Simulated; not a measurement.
**C6H5NO3: a ladder of functionals and wavefunction methods**

How much do the methods differ for C6H5NO3? The plan is to run it at one geometry with functionals of several rungs and with coupled cluster, and see how far each lands from CCSD(T) at the basis-set limit for the atomisation energy.

Computed with an electronic-structure code, Gaussian basis. Level: functionals in def2-TZVPP, the program's frozen cores in correlated methods.

The runs, in order: LDA (SPW92), PBE-D4, revPBE-D4, BLYP-D4, r2SCAN-D4, B97M-V, PBE0-D4, B3LYP-D4, r2SCANh-D4, r2SCAN0-D4, HSE06-D4, BHLYP-D4, CAM-B3LYP-D4, LC-ωPBE, ωB97X-V, ωB97M-V, B2PLYP, PBE-QIDH; CCSD(T)/def2-SVP; CCSD(T)/def2-TZVPP; MP2/def2-QZVPP; extrapolation to the limit; RPA on PBE.

1 further run of the same task is left out (it didn't finish).

### Step 1. The relaxed structure

The geometry comes from an earlier relaxation with PBE0-D4 in a triple-zeta def2 set; it is a stationary point, not always the lowest conformer.

SMILES `O=[N+]([O-])c1ccccc1O`, 15 atoms, charge 0, spin multiplicity 1.

Atoms are counted from 1 here; the program's logs count them from 0.

Bond lengths: O1–N2 1.215 Å, N2–O3 1.209 Å, N2–C4 1.460 Å, C4–C5 1.387 Å, C4–C9 1.399 Å, C5–C6 1.380 Å, C5–H11 1.082 Å, C6–C7 1.389 Å, C6–H12 1.082 Å, C7–C8 1.381 Å, C7–H13 1.084 Å, C8–C9 1.394 Å, C8–H14 1.086 Å, C9–O10 1.340 Å, O10–H15 0.962 Å. Angles: O1–N2–O3 125.1°, O1–N2–C4 116.9°, O3–N2–C4 118.0°, N2–C4–C5 117.2°, N2–C4–C9 121.8°, C5–C4–C9 121.1°, C4–C5–C6 120.5°, C4–C5–H11 117.8°, C6–C5–H11 121.6°, C5–C6–C7 119.0°, C5–C6–H12 120.2°, C7–C6–H12 120.7°, C6–C7–C8 120.5°, C6–C7–H13 120.2°, C8–C7–H13 119.3°, C7–C8–C9 121.2°, C7–C8–H14 120.1°, C9–C8–H14 118.6° and more.

### Step 2. LDA

This LDA is Slater exchange with PW92 correlation.

Contents of in.yaml:

```yaml
crystal:
  periodic: [false, false, false]
  atoms:
    - {symbol: O, position_ang: [0.582511, -2.846083, 1.115163]}
    - {symbol: N, position_ang: [1.132935, -1.955823, 0.498584]}
    - {symbol: O, position_ang: [2.277484, -1.984666, 0.108872]}
    - {symbol: C, position_ang: [0.331499, -0.776384, 0.186141]}
    - {symbol: C, position_ang: [-1.038729, -0.954111, 0.069282]}
    - {symbol: C, position_ang: [-1.858430, 0.107855, -0.252916]}
    - {symbol: C, position_ang: [-1.294377, 1.363487, -0.436677]}
    - {symbol: C, position_ang: [0.067516, 1.547604, -0.300639]}
    - {symbol: C, position_ang: [0.913470, 0.483331, 0.008786]}
    - {symbol: O, position_ang: [2.232281, 0.659709, 0.169970]}
    - {symbol: H, position_ang: [-1.435188, -1.946757, 0.236287]}
    - {symbol: H, position_ang: [-2.925433, -0.039819, -0.357466]}
    - {symbol: H, position_ang: [-1.921517, 2.211755, -0.684977]}
    - {symbol: H, position_ang: [0.500245, 2.534777, -0.432804]}
    - {symbol: H, position_ang: [2.435734, 1.595123, 0.072384]}
basis:
  gaussian: {orbitals: def2-TZVPP}
hamiltonian: {xc: lda}
output: {orbitals: {seedname: orbitals}}
```

The run is started by

```
> dft run in.yaml --threads 2 --pin off --events-out ev --progress --plain --max-ram 32768MiB --backend cuda --devices 0, --max-vram 18GiB
```

Output:

```text
Functional definition: SPW92
  name "SPW92"
  cite "Dirac, Proc. Camb. Phil. Soc. 26, 376 (1930) doi:10.1017/S0305004100016108"
  cite "Slater, Phys. Rev. 81, 385 (1951) doi:10.1103/PhysRev.81.385"
  cite "Perdew & Wang, Phys. Rev. B 45, 13244 (1992) doi:10.1103/PhysRevB.45.13244"
  exchange = slater_x
  correlation = pw_c
1983 factors; their error is unknown
mean field evaluation 1: about -13806.9312 eV, gradient 9.4e1 eV
mean field evaluation 2: about -13768.4887 eV, gradient 1.6e2 eV
mean field evaluation 4: about -13824.5110 eV, gradient 1.7e1 eV
mean field evaluation 8: about -13825.2319 eV, gradient 6.1e-1 eV
mean field evaluation 16: about -13825.1913 eV, gradient 1.2e-2 eV
mean field -13825.19125194 eV, -508.0664074576 hartree, gradient 4.4e-5 eV, S^2 0.000000; 0 other end points of the search recorded, 0 dependent functions left out
reference -13825.19129170 eV, -508.0664089189 hartree; 36, 36 occupied and 344, 344 virtual orbitals, 1983 factors
Total energy: -13825.19129170 eV, -508.0664089189 hartree
```

It took 9 s on 1 × H100 (card shared with other runs) with 2 threads of AMD EPYC 7R13, shared host.

Atomisation energy: 8353.5 kJ/mol (free atoms -13738.613 eV, run apart). HOMO -6.46 eV, LUMO -3.32 eV.

### Step 3. PBE-D4 (GGA)

Edit in.yaml of step 2 so:

```diff
@@ -20,3 +20,3 @@
   gaussian: {orbitals: def2-TZVPP}
-hamiltonian: {xc: lda}
-output: {orbitals: {seedname: orbitals}}
+hamiltonian: {xc: pbe, dispersion: d4}
+output: {forces: true, orbitals: {seedname: orbitals}}
```

The command is unchanged.

Output, shortened:

```text
Functional definition: PBE
  name "PBE"
  cite "Perdew, Burke & Ernzerhof, Phys. Rev. Lett. 77, 3865 (1996) doi:10.1103/PhysRevLett.77.3865"
  parent pbe
[...]
1983 factors; their error is unknown
[...]
mean field -13921.67570028 eV, -511.6121455346 hartree, gradient 1.1e-5 eV, S^2 0.000000; 0 other end points of the search recorded, 0 dependent functions left out
[...]
reference -13921.67574381 eV, -511.6121471344 hartree; 36, 36 occupied and 344, 344 virtual orbitals, 1983 factors
Total energy: -13922.12262454 eV, -511.6285696983 hartree
Atom 0 at     0.582511    -2.846083     1.115163 Å, force    -0.723279    -1.125256     0.801994 eV/Å
Atom 1 at     1.132935    -1.955823     0.498584 Å, force    -0.486356     0.629477    -0.120153 eV/Å
Atom 2 at     2.277484    -1.984666     0.108872 Å, force     1.531642     0.000660    -0.548610 eV/Å
[...]
Atom 5 at    -1.858430     0.107855    -0.252916 Å, force    -0.232488    -0.042078    -0.024224 eV/Å
Atom 6 at    -1.294377     1.363487    -0.436677 Å, force    -0.149564     0.217136    -0.065351 eV/Å
Atom 7 at     0.067516     1.547604    -0.300639 Å, force     0.034515     0.208245    -0.033108 eV/Å
Atom 8 at     0.913470     0.483331     0.008786 Å, force    -0.112734     0.082365    -0.044837 eV/Å
Atom 9 at     2.232281     0.659709     0.169970 Å, force     0.550155    -0.405490     0.134596 eV/Å
Atom 10 at    -1.435188    -1.946757     0.236287 Å, force    -0.078379    -0.220270     0.043729 eV/Å
Atom 11 at    -2.925433    -0.039819    -0.357466 Å, force    -0.238006    -0.029802    -0.027235 eV/Å
Atom 12 at    -1.921517     2.211755    -0.684977 Å, force    -0.138844     0.187773    -0.053602 eV/Å
Atom 13 at     0.500245     2.534777    -0.432804 Å, force     0.100063     0.224004    -0.027959 eV/Å
Atom 14 at     2.435734     1.595123     0.072384 Å, force     0.089727     0.477688    -0.053476 eV/Å
Dipole moment:    -0.417394     1.015939    -0.226089 e Å
```

Run time: 12 s. Hardware: 1 × H100 (card shared with other runs) with 2 threads of AMD EPYC 7R13, shared host.

With the free atoms at this level, -13846.107 eV in sum, the atomisation energy is 7334.4 kJ/mol. HOMO -6.22 eV, LUMO -3.03 eV.

### Step 4. revPBE-D4 (GGA)

Edit in.yaml of step 3 so:

```diff
@@ -20,3 +20,3 @@
   gaussian: {orbitals: def2-TZVPP}
-hamiltonian: {xc: pbe, dispersion: d4}
-output: {forces: true, orbitals: {seedname: orbitals}}
+hamiltonian: {xc: {name: revPBE}, dispersion: d4}
+output: {orbitals: {seedname: orbitals}}
```

Same command.

Output:

```text
Functional definition: revPBE
  name "revPBE"
  cite "Zhang & Yang, Phys. Rev. Lett. 80, 890 (1998) doi:10.1103/PhysRevLett.80.890"
  cite "Perdew, Burke & Ernzerhof, Phys. Rev. Lett. 77, 3865 (1996) doi:10.1103/PhysRevLett.77.3865"
  parameter kappa = 1.245
  parameter beta = 0.06672455060314922
  exchange = pbe_x(kappa = kappa, mu = beta*pi^2/3)
  correlation = pbe_c(beta = beta)
1983 factors; their error is unknown
mean field evaluation 1: about -13916.7938 eV, gradient 9.0e1 eV
mean field evaluation 2: about -13887.4623 eV, gradient 1.5e2 eV
mean field evaluation 4: about -13932.8074 eV, gradient 1.6e1 eV
mean field evaluation 8: about -13933.4386 eV, gradient 3.7e-1 eV
mean field evaluation 16: about -13933.3933 eV, gradient 7.3e-2 eV
mean field -13933.39328496 eV, -512.0427588289 hartree, gradient 4.8e-5 eV, S^2 0.000000; 0 other end points of the search recorded, 0 dependent functions left out
reference -13933.39333998 eV, -512.0427608511 hartree; 36, 36 occupied and 344, 344 virtual orbitals, 1983 factors
Total energy: -13934.86030941 eV, -512.0966709832 hartree
```

Wall time 12 s (1 × H100 (card shared with other runs) with 2 threads of AMD EPYC 7R13, shared host).

Atomisation energy: 7092.0 kJ/mol (free atoms -13861.357 eV, run apart). HOMO -6.14 eV, LUMO -2.92 eV.

### Step 5. BLYP-D4 (GGA)

Edit in.yaml of step 4 so:

```diff
@@ -20,3 +20,3 @@
   gaussian: {orbitals: def2-TZVPP}
-hamiltonian: {xc: {name: revPBE}, dispersion: d4}
+hamiltonian: {xc: {name: BLYP}, dispersion: d4}
 output: {orbitals: {seedname: orbitals}}
```

Same command.

Output:

```text
Functional definition: BLYP
  name "BLYP"
  cite "Becke, Phys. Rev. A 38, 3098 (1988) doi:10.1103/PhysRevA.38.3098"
  cite "Lee, Yang & Parr, Phys. Rev. B 37, 785 (1988) doi:10.1103/PhysRevB.37.785"
  parameter beta = 0.0042
  parameter a = 0.04918
  parameter b = 0.132
  parameter c = 0.2533
  parameter d = 0.349
  exchange = b88_x(beta = beta)
  correlation = lyp_c(a = a, b = b, c = c, d = d)
1983 factors; their error is unknown
mean field evaluation 1: about -13914.4150 eV, gradient 9.7e1 eV
mean field evaluation 2: about -13877.3126 eV, gradient 1.6e2 eV
mean field evaluation 4: about -13932.9915 eV, gradient 1.8e1 eV
mean field evaluation 8: about -13933.8017 eV, gradient 5.2e-1 eV
mean field evaluation 16: about -13933.7519 eV, gradient 1.5e-2 eV
mean field -13933.75192697 eV, -512.0559386800 hartree, gradient 4.9e-5 eV, S^2 0.000000; 0 other end points of the search recorded, 0 dependent functions left out
reference -13933.75233676 eV, -512.0559537394 hartree; 36, 36 occupied and 344, 344 virtual orbitals, 1983 factors
Total energy: -13934.74102327 eV, -512.0922872984 hartree
```

Run time: 11 s. Hardware: 1 × H100 (card shared with other runs) with 2 threads of AMD EPYC 7R13, shared host.

With the free atoms at this level, -13861.805 eV in sum, the atomisation energy is 7037.3 kJ/mol. HOMO -6.08 eV, LUMO -2.91 eV.

### Step 6. r2SCAN-D4 (meta-GGA)

Edit in.yaml of step 5 so:

```diff
@@ -20,3 +20,3 @@
   gaussian: {orbitals: def2-TZVPP}
-hamiltonian: {xc: {name: BLYP}, dispersion: d4}
-output: {orbitals: {seedname: orbitals}}
+hamiltonian: {xc: r2scan, dispersion: d4}
+output: {forces: true, orbitals: {seedname: orbitals}}
```

Same command.

Output, shortened:

```text
Functional definition: r2SCAN
  name "r2SCAN"
  cite "Furness, Kaplan, Ning, Perdew & Sun, J. Phys. Chem. Lett. 11, 8208 (2020) doi:10.1021/acs.jpclett.0c02405"
  cite "Furness, Kaplan, Ning, Perdew & Sun, J. Phys. Chem. Lett. 11, 9248 (2020) doi:10.1021/acs.jpclett.0c03077"
  parent r2scan
[...]
1983 factors; their error is unknown
[...]
mean field -13929.99685017 eV, -511.9179421528 hartree, gradient 4.2e-5 eV, S^2 0.000000; 0 other end points of the search recorded, 0 dependent functions left out
[...]
reference -13929.99686168 eV, -511.9179425756 hartree; 36, 36 occupied and 344, 344 virtual orbitals, 1983 factors
Total energy: -13930.11547962 eV, -511.9223017045 hartree
Atom 0 at     0.582511    -2.846083     1.115163 Å, force    -0.378829    -0.598957     0.420576 eV/Å
Atom 1 at     1.132935    -1.955823     0.498584 Å, force    -0.273146     0.360109    -0.062629 eV/Å
[...]
Atom 5 at    -1.858430     0.107855    -0.252916 Å, force    -0.174273    -0.038391    -0.017594 eV/Å
Atom 6 at    -1.294377     1.363487    -0.436677 Å, force    -0.112186     0.160658    -0.048393 eV/Å
Atom 7 at     0.067516     1.547604    -0.300639 Å, force     0.050092     0.180332    -0.023915 eV/Å
Atom 8 at     0.913470     0.483331     0.008786 Å, force    -0.113235     0.055672    -0.052714 eV/Å
Atom 9 at     2.232281     0.659709     0.169970 Å, force     0.317814    -0.064061     0.056918 eV/Å
Atom 10 at    -1.435188    -1.946757     0.236287 Å, force     0.011824     0.004158    -0.001198 eV/Å
Atom 11 at    -2.925433    -0.039819    -0.357466 Å, force     0.002114     0.001441    -0.003375 eV/Å
Atom 12 at    -1.921517     2.211755    -0.684977 Å, force     0.001497     0.000144     0.000995 eV/Å
Atom 13 at     0.500245     2.534777    -0.432804 Å, force     0.009527     0.004033     0.003239 eV/Å
Atom 14 at     2.435734     1.595123     0.072384 Å, force    -0.008717     0.062583    -0.009453 eV/Å
Dipole moment:    -0.445964     1.045124    -0.235095 e Å
```

It took 26 s on 1 × H100 (card shared with other runs) with 2 threads of AMD EPYC 7R13, shared host; peak host memory 0.89 GiB.

Atomisation energy: 7005.6 kJ/mol (free atoms -13857.508 eV, run apart). HOMO -6.45 eV, LUMO -2.97 eV.

### Step 7. B97M-V (meta-GGA)

Edit in.yaml of step 6 so:

```diff
@@ -20,3 +20,3 @@
   gaussian: {orbitals: def2-TZVPP}
-hamiltonian: {xc: r2scan, dispersion: d4}
-output: {forces: true, orbitals: {seedname: orbitals}}
+hamiltonian: {xc: {name: B97M-V}}
+output: {orbitals: {seedname: orbitals}}
```

Launched as before.

Output, shortened:

```text
Functional definition: B97M-V
  name "B97M-V"
  cite "Mardirossian & Head-Gordon, J. Chem. Phys. 142, 074111 (2015) doi:10.1063/1.4907719"
  cite "Becke, J. Chem. Phys. 107, 8554 (1997) doi:10.1063/1.475007"
  cite "Vydrov & Van Voorhis, J. Chem. Phys. 133, 244103 (2010) doi:10.1063/1.3521275"
  # Of w^i u^j: cxij and so on, Table III.
[...]
  gx(w, u) = cx00 + cx01*u + cx02*u^2 + (cx10 + cx11*u)*w
  gss(w, u) = css00 + css02*u^2 + css10*w + (css32*w^3 + css42*w^4)*u^2
  gos(w, u) = cos00 + cos01*u + cos03*u^3 + cos10*w + cos32*w^3*u^2
[...]
      + integral(e_c_pw_mod_opposite_spin*gos(b97_w_opposite, b97_u_opposite)) + vv10(b, c)
1983 factors; their error is unknown
[...]
mean field -13935.46925632 eV, -512.1190493693 hartree, gradient 3.8e-5 eV, S^2 0.000000; 0 other end points of the search recorded, 0 dependent functions left out
reference -13935.46931590 eV, -512.1190515590 hartree; 36, 36 occupied and 344, 344 virtual orbitals, 1983 factors
Total energy: -13935.46931590 eV, -512.1190515590 hartree
```

Run time: 22 s. Hardware: 1 × H100 (card shared with other runs) with 2 threads of AMD EPYC 7R13, shared host; peak host memory 0.94 GiB.

Atomisation energy: 6958.5 kJ/mol (free atoms -13863.350 eV, run apart). HOMO -6.44 eV, LUMO -2.86 eV.

### Step 8. PBE0-D4 (hybrid)

Edit in.yaml of step 7 so:

```diff
@@ -20,3 +20,3 @@
   gaussian: {orbitals: def2-TZVPP}
-hamiltonian: {xc: {name: B97M-V}}
+hamiltonian: {xc: pbe0, dispersion: d4}
 output: {orbitals: {seedname: orbitals}}
```

Its log isn't repeated here (it stands with the study of this molecule's fields); it ends on a total energy of -13921.912745 eV.

With the free atoms at this level, -13848.882 eV in sum, the atomisation energy is 7046.4 kJ/mol. HOMO -7.33 eV, LUMO -2.17 eV.

### Step 9. B3LYP-D4 (hybrid)

B3LYP here takes the VWN-RPA correlation.

Edit in.yaml of step 8 so:

```diff
@@ -20,3 +20,3 @@
   gaussian: {orbitals: def2-TZVPP}
-hamiltonian: {xc: pbe0, dispersion: d4}
-output: {orbitals: {seedname: orbitals}}
+hamiltonian: {xc: {name: B3LYP}, dispersion: d4}
+output: {forces: true, orbitals: {seedname: orbitals}}
```

Launched as before.

Output, shortened:

```text
Functional definition: B3LYP
  name "B3LYP"
  cite "Stephens, Devlin, Chabalowski & Frisch, J. Phys. Chem. 98, 11623 (1994) doi:10.1021/j100096a001"
  cite "Becke, Phys. Rev. A 38, 3098 (1988) doi:10.1103/PhysRevA.38.3098"
  cite "Lee, Yang & Parr, Phys. Rev. B 37, 785 (1988) doi:10.1103/PhysRevB.37.785"
  cite "Vosko, Wilk & Nusair, Can. J. Phys. 58, 1200 (1980) doi:10.1139/p80-159"
[...]
1983 factors; their error is unknown
[...]
mean field -13937.00562825 eV, -512.1755099965 hartree, gradient 2.1e-5 eV, S^2 0.000000; 0 other end points of the search recorded, 0 dependent functions left out
[...]
reference -13937.00592751 eV, -512.1755209941 hartree; 36, 36 occupied and 344, 344 virtual orbitals, 1983 factors
Total energy: -13937.71686988 eV, -512.2016476443 hartree
Atom 0 at     0.582511    -2.846083     1.115163 Å, force    -0.278555    -0.544804     0.370433 eV/Å
[...]
Atom 5 at    -1.858430     0.107855    -0.252916 Å, force    -0.200578    -0.042901    -0.014890 eV/Å
Atom 6 at    -1.294377     1.363487    -0.436677 Å, force    -0.126335     0.180926    -0.053740 eV/Å
Atom 7 at     0.067516     1.547604    -0.300639 Å, force     0.074875     0.198385    -0.030260 eV/Å
Atom 8 at     0.913470     0.483331     0.008786 Å, force    -0.242453    -0.046018    -0.030928 eV/Å
Atom 9 at     2.232281     0.659709     0.169970 Å, force     0.315908     0.091151     0.036321 eV/Å
Atom 10 at    -1.435188    -1.946757     0.236287 Å, force     0.019703     0.096068    -0.020627 eV/Å
Atom 11 at    -2.925433    -0.039819    -0.357466 Å, force     0.072333     0.011902     0.006094 eV/Å
Atom 12 at    -1.921517     2.211755    -0.684977 Å, force     0.041666    -0.058988     0.017778 eV/Å
Atom 13 at     0.500245     2.534777    -0.432804 Å, force    -0.030058    -0.066449     0.009221 eV/Å
Atom 14 at     2.435734     1.595123     0.072384 Å, force     0.068150     0.010698     0.007510 eV/Å
Dipole moment:    -0.476276     1.057604    -0.242185 e Å
```

Run time: 28 s. Hardware: 1 × H100 (card shared with other runs) with 2 threads of AMD EPYC 7R13, shared host; peak host memory 0.93 GiB.

Atomisation energy: 6934.5 kJ/mol (free atoms -13865.846 eV, run apart). HOMO -7.13 eV, LUMO -2.39 eV.

### Step 10. r2SCANh-D4 (hybrid)

Edit in.yaml of step 9 so:

```diff
@@ -20,3 +20,3 @@
   gaussian: {orbitals: def2-TZVPP}
-hamiltonian: {xc: {name: B3LYP}, dispersion: d4}
-output: {forces: true, orbitals: {seedname: orbitals}}
+hamiltonian: {xc: {name: r2SCANh}, dispersion: d4}
+output: {orbitals: {seedname: orbitals}}
```

Same command.

Output, shortened:

```text
Functional definition: r2SCANh
  name "r2SCANh"
  cite "Bursch, Neugebauer, Ehlert & Grimme, J. Chem. Phys. 156, 134105 (2022) doi:10.1063/5.0086040"
  cite "Furness, Kaplan, Ning, Perdew & Sun, J. Phys. Chem. Lett. 11, 8208 (2020) doi:10.1021/acs.jpclett.0c02405"
  cite "Furness, Kaplan, Ning, Perdew & Sun, J. Phys. Chem. Lett. 11, 9248 (2020) doi:10.1021/acs.jpclett.0c03077"
  parent r2scan
[...]
1983 factors; their error is unknown
[...]
mean field -13929.03238648 eV, -511.8824987659 hartree, gradient 1.2e-5 eV, S^2 0.000000; 0 other end points of the search recorded, 0 dependent functions left out
reference -13929.03239704 eV, -511.8824991539 hartree; 36, 36 occupied and 344, 344 virtual orbitals, 1983 factors
Total energy: -13929.15684841 eV, -511.8870726574 hartree
```

It took 21 s on 1 × H100 (card shared with other runs) with 2 threads of AMD EPYC 7R13, shared host; peak host memory 0.89 GiB.

With the free atoms at this level, -13857.502 eV in sum, the atomisation energy is 6913.6 kJ/mol. HOMO -6.87 eV, LUMO -2.64 eV.

### Step 11. r2SCAN0-D4 (hybrid)

Edit in.yaml of step 10 so:

```diff
@@ -20,3 +20,3 @@
   gaussian: {orbitals: def2-TZVPP}
-hamiltonian: {xc: {name: r2SCANh}, dispersion: d4}
+hamiltonian: {xc: {name: r2SCAN0}, dispersion: d4}
 output: {orbitals: {seedname: orbitals}}
```

Launched as before.

Output, shortened:

```text
Functional definition: r2SCAN0
  name "r2SCAN0"
  cite "Bursch, Neugebauer, Ehlert & Grimme, J. Chem. Phys. 156, 134105 (2022) doi:10.1063/5.0086040"
  cite "Furness, Kaplan, Ning, Perdew & Sun, J. Phys. Chem. Lett. 11, 8208 (2020) doi:10.1021/acs.jpclett.0c02405"
  cite "Furness, Kaplan, Ning, Perdew & Sun, J. Phys. Chem. Lett. 11, 9248 (2020) doi:10.1021/acs.jpclett.0c03077"
  parent r2scan
[...]
1983 factors; their error is unknown
[...]
mean field -13927.65277109 eV, -511.8317988354 hartree, gradient 5.9e-5 eV, S^2 0.000000; 0 other end points of the search recorded, 0 dependent functions left out
reference -13927.65278024 eV, -511.8317991715 hartree; 36, 36 occupied and 344, 344 virtual orbitals, 1983 factors
Total energy: -13927.78914360 eV, -511.8368104328 hartree
```

It took 19 s on 1 × H100 (card shared with other runs) with 2 threads of AMD EPYC 7R13, shared host; peak host memory 0.89 GiB.

Atomisation energy: 6780.5 kJ/mol (free atoms -13857.514 eV, run apart). HOMO -7.48 eV, LUMO -2.14 eV.

### Step 12. HSE06-D4 (hybrid)

HSE06 is the plane-wave form, built on full-range PBE exchange.

Edit in.yaml of step 11 so:

```diff
@@ -20,3 +20,3 @@
   gaussian: {orbitals: def2-TZVPP}
-hamiltonian: {xc: {name: r2SCAN0}, dispersion: d4}
+hamiltonian: {xc: hse06, dispersion: d4}
 output: {orbitals: {seedname: orbitals}}
```

The command is unchanged.

Output, shortened:

```text
Functional definition: HSE06
  name "HSE06"
  cite "Heyd, Scuseria & Ernzerhof, J. Chem. Phys. 118, 8207 (2003) doi:10.1063/1.1564060"
  cite "Krukau, Vydrov, Izmaylov & Scuseria, J. Chem. Phys. 125, 224106 (2006) doi:10.1063/1.2404663"
  cite "Heyd & Scuseria, J. Chem. Phys. 120, 7274 (2004) doi:10.1063/1.1668634"
  cite "Ernzerhof & Perdew, J. Chem. Phys. 109, 3313 (1998) doi:10.1063/1.476928"
  cite "Perdew, Burke & Ernzerhof, Phys. Rev. Lett. 77, 3865 (1996) doi:10.1103/PhysRevLett.77.3865"
  parent pbe
[...]
  # The whole range is PBE's own exchange, as in plane waves. The composition of these papers is wPBEh.
[...]
1983 factors; their error is unknown
133 factors; integrals over basis functions are off by at most 2.5e-7 eV
[...]
mean field -13920.86826697 eV, -511.5824729078 hartree, gradient 8.0e-5 eV, S^2 0.000000; 0 other end points of the search recorded, 0 dependent functions left out
reference -13920.86830915 eV, -511.5824744578 hartree; 36, 36 occupied and 344, 344 virtual orbitals, 1983 factors
Total energy: -13921.21829819 eV, -511.5953363180 hartree
```

Run time: 20 s. Hardware: 1 × H100 (card shared with other runs) with 2 threads of AMD EPYC 7R13, shared host.

With the free atoms at this level, -13848.099 eV in sum, the atomisation energy is 7054.9 kJ/mol. HOMO -6.94 eV, LUMO -2.54 eV.

(Continued in part 2 of 2.)
